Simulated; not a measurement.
# ZnO: symmetry broken, then relaxed

This session takes ZnO and sets out to break the symmetry and see whether a relaxation comes back.

Computed with an electronic-structure code (DFT r2SCAN, scalar-relativistic, plane waves, PAW, unless a step's input says otherwise).

1 further run of the same task is left out (set aside as unsound or not needed).

## Step 1: The structure to begin with

It takes space group P6_3mc (No. 186, hexagonal). Conventional cell: a = 3.235 Å, b = 3.235 Å, c = 5.211 Å, α = 90.00°, β = 90.00°, γ = 120.00°. Zn (site symmetry 3m) has 4 O at 1.97 to 1.98 Å in its first shell of neighbours. O (site symmetry 3m) is surrounded by 4 Zn at 1.97 to 1.98 Å.

As a file:

```cif
data_structure
_symmetry_space_group_name_H-M 'P6_3mc'
_symmetry_Int_Tables_number 186
_cell_length_a 3.2352
_cell_length_b 3.2352
_cell_length_c 5.2114
_cell_angle_alpha 90.000
_cell_angle_beta 90.000
_cell_angle_gamma 120.000
_cell_volume 47.24
loop_
_atom_site_label
_atom_site_type_symbol
_atom_site_symmetry_multiplicity
_atom_site_Wyckoff_symbol
_atom_site_fract_x
_atom_site_fract_y
_atom_site_fract_z
_atom_site_occupancy
Zn1 Zn 2 b 0.33333 0.66667 0.00124 1
O1 O 2 b 0.33333 0.66667 0.38086 1
```

This cell was relaxed beforehand with the same method: volume 11.81 Å³/atom, gap on the mesh 1.24 eV.

## Step 2: The reference cell

Reference values: F = -7789.8530 eV; pressure 0.00 GPa; largest force 0.000 eV/Å; gap on the mesh 1.24 eV. It was computed beforehand with the settings of the runs below.

## Step 3: Breaking the symmetry

Atom 1 moved 0.45 Å. Displacements in the unstrained cell, with the mean shift removed:

| atom | ux (Å) | uy (Å) | uz (Å) |
| --- | --- | --- | --- |
| Zn1 | 0.188 | 0.201 | 0.195 |
| Zn2 | -0.063 | -0.067 | -0.065 |
| O3 | -0.063 | -0.067 | -0.065 |
| O4 | -0.063 | -0.067 | -0.065 |

## Step 4: The disturbed cell, one point

The input, input.yaml:

```yaml
crystal:
  lattice:
    - [3.2352006039, 0.0, 0.0]
    - [-1.6176003019, 2.8017659094, 0.0]
    - [0.0, 0.0, 5.2114160271]
  atoms:
    - { symbol: Zn, position: [0.4274531926, 0.7385265855, 0.0386072933] }
    - { symbol: Zn, position: [0.6352933802, 0.3093800271, 0.4887790001] }
    - { symbol: O, position: [0.3019600469, 0.6427133604, 0.3684068533] }
    - { symbol: O, position: [0.6352933802, 0.3093800271, 0.8684068533] }
basis:
  ecutwfc: 500
kpoints:
  mp_grid: { grid: [12, 12, 6] }
hamiltonian:
  xc: r2scan
scf:
  occupations: { method: gaussian, width: 0.05 }
output:
  forces: true
  stress: true
  eigenvalues: true
```

On the command line:

```console
dft run input.yaml --threads 2 --pin off --max-ram 5120MiB --backend cpu --events-out ev --progress --plain --runs-dir out
```

The log of the run, shortened:

```text
Warning: RAYON_NUM_THREADS=2 ignored (pool sized by the plan → 2); use --threads N
[...]
Pseudopotentials: kind: paw
Pseudopotential: Zn, paw, valence charge 12, recommended cutoff 500 eV (meta_gga), Zn.paw
Pseudopotential: O, paw, valence charge 6, recommended cutoff 500 eV (meta_gga), O.paw
Functional definition: r2SCAN
[...]
Crystal: 4 atoms, lattice volume = 47.238 Å³
Basis set: ecut = 500 eV, 1165 PW (Γ), exchange–correlation on 96×96×160 points (64 copies of the dense FFT grid, shifted against one another)
Bands: 22, of which v1, the nominal top of the filled ones, is band 18 counted from 1 (17 counted from 0)
Symmetry: 1 space group operations
Space group: P1 (ITA 1), of the structure as read, at distance tolerance 3.6e-5 Å
[...]
E sigma→0 (E₀):  -7789.192626 eV
Fermi energy:    7.704557 eV
[...]
--- Forces (eV/Å), atoms counted from 1 ---
  atom   1  Zn     0.19455852    -0.85552992    -3.73777048
  atom   2  Zn     0.02664247     0.09270534     1.39564900
  atom   3  O     -0.27252405    -0.46187419     2.49347422
  atom   4  O      0.05132144     1.22466685    -0.15135657
[...]
--- Stress (GPa, compression-positive) ---
       -1.771251      -0.644019      -1.635426
       -0.644020       4.030281      -5.824615
       -1.635426      -5.824616      14.630100
  P = ⅓ Tr σ = 5.6297 GPa (56.297 kbar)
--- Band table (eV; the first three rows and the last of 436) ---
  k-point 0: bands = ["-12.8373", "-10.9928", "0.2986", "0.5577", "0.6785", "1.2199", "1.5627", "1.8681", "2.0619", "2.1339", "2.2998", "2.4148", "2.6409", "5.5149", "5.9777", "6.8056", "6.9881", "7.1609", "8.2482", "13.0750", "15.7889", "20.2913"]
[...]
```

Run time: 58 s. Hardware: 2 threads of Arm Neoverse V1, shared host; peak memory 0.86 GiB.

[end of part 1 of 3]
